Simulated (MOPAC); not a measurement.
## InGaP₂: one setting at a time in MOPAC

Simulated with MOPAC 23.2.5. This is a test of settings. The cell began as a database structure and was relaxed with r2SCAN in plane waves (unnamed code). It may be hypothetical. All runs are without spin polarisation.

Space group R3m (No. 160), trigonal; conventional cell a = 4.015 Å, c = 19.755 Å, 22.98 Å³ an atom. In is surrounded by 4 P at 2.50–2.55 Å; Ga is surrounded by 4 P at 2.35–2.43 Å; P is surrounded by 1 Ga at 2.35 Å and 3 In at 2.50 Å; P is surrounded by 3 Ga at 2.43 Å and 1 In at 2.55 Å.

The base run uses PM7 on a cluster of 108 atoms.

```
PM7 1SCF GRADIENTS AUX(PRECISION=6) THREADS=1
crystal as a cluster of 3x3x1 conventional cells

In 2.007425 1 1.158987 1 -3.280960 1
Ga 2.007425 1 1.158987 1 -13.165361 1
P 2.007425 1 1.158987 1 -10.812557 1
P 2.007425 1 1.158987 1 -0.726788 1
In -0.000000 1 4.635949 1 -3.280960 1
Ga -0.000000 1 4.635949 1 -13.165361 1
P -0.000000 1 4.635949 1 -10.812557 1
P -0.000000 1 4.635949 1 -0.726788 1
In -0.000000 1 2.317974 1 -16.450675 1
Ga -0.000000 1 2.317974 1 -6.580503 1
P -0.000000 1 2.317974 1 -4.227699 1
P -0.000000 1 2.317974 1 -13.896503 1
In 0.000000 1 0.000000 1 -9.865818 1
Ga -0.000000 1 0.000000 1 -19.750219 1
P 0.000000 1 0.000000 1 -17.397414 1
P 0.000000 1 0.000000 1 -7.311645 1
In -2.007425 1 8.112911 1 -3.280960 1
Ga -2.007425 1 8.112911 1 -13.165361 1
P -2.007425 1 8.112911 1 -10.812557 1
P -2.007425 1 8.112911 1 -0.726788 1
In -2.007425 1 5.794936 1 -16.450675 1
Ga -2.007425 1 5.794936 1 -6.580503 1
[... 72 lines left out ...]
P 6.022274 1 5.794936 1 -4.227699 1
P 6.022274 1 5.794936 1 -13.896503 1
In 6.022274 1 3.476962 1 -9.865818 1
Ga 6.022274 1 3.476962 1 -19.750219 1
P 6.022274 1 3.476962 1 -17.397414 1
P 6.022274 1 3.476962 1 -7.311645 1
In 4.014850 1 9.271898 1 -16.450675 1
Ga 4.014850 1 9.271898 1 -6.580503 1
P 4.014850 1 9.271898 1 -4.227699 1
P 4.014850 1 9.271898 1 -13.896503 1
In 4.014850 1 6.953923 1 -9.865818 1
Ga 4.014850 1 6.953923 1 -19.750219 1
P 4.014850 1 6.953923 1 -17.397414 1
P 4.014850 1 6.953923 1 -7.311645 1
Tv -6.022274 1 10.430885 1 0.000000 1
Tv 12.044549 1 0.000000 1 0.000000 1
Tv 0.000000 1 0.000000 1 -19.754573 1
```

Command: `mopac run.mop`. It took 12 s on 1 thread of Arm Neoverse V2, on a shared host, peak memory 0.12 GiB.

It converged with a gap of 6.43 eV. MOPAC's gap is a Hartree-Fock orbital gap, usually far wider than a measured one, and its energy is the heat of formation.

Each further run moved one setting: CUTOFP (reach of the lattice sums in Å); method (Hamiltonian); CHARGE (charge of the cell); cluster (size of the cluster in conventional cells). Changes are from the base run, which isn't itself converged in every setting; energies of another Hamiltonian, functional, basis or charge aren't compared.

```
                          setting  how it ended  gap change (eV)  energy change (meV/atom)  time (s)
                      CUTOFP = 40     converged             0.00                       2.7        14
                    method = MNDO     converged            -4.40                         –       7.1
                method = PM6-D3H4     converged            -0.32                         –        19
                   method = MNDOD       refused                –                         –      0.04
     CHARGE = 2 (poor on purpose)       refused                –                         –      0.03
cluster = 1x1x1 (poor on purpose)       refused                –                         –      0.03
```

With method = MNDOD nothing was computed: the Hamiltonian has no parameters for an element here. With CHARGE = 2 nothing was computed: the program refuses a charged unit cell. With cluster = 1x1x1 nothing was computed: the program stopped at its input check.

The end of the log, shortened, for method = MNDOD:

```
  P: (MNDO/d): W.THIEL AND A.A.VOITYUK, J. PHYS. CHEM., 100, 616 (1996)
 DATA ARE NOT AVAILABLE FOR ELEMENT NO. 31
 DATA ARE NOT AVAILABLE FOR ELEMENT NO. 49
          SOME ELEMENTS HAVE BEEN SPECIFIED FOR WHICH
          NO PARAMETERS ARE AVAILABLE.  CALCULATION STOPPED.
          Parameters for some elements are missing
           Empirical Formula: In27 Ga27 P54  =   108 atoms
 *     Error and normal termination messages reported in this calculation     *
 * Parameters for some elements are missing                                   *
 * JOB ENDED NORMALLY                                                         *
 TOTAL JOB TIME:             0.00 SECONDS
 == MOPAC DONE ==
```

No spin-orbit coupling is included; it can move band edges with weight on the heavy atoms by tenths of an eV.
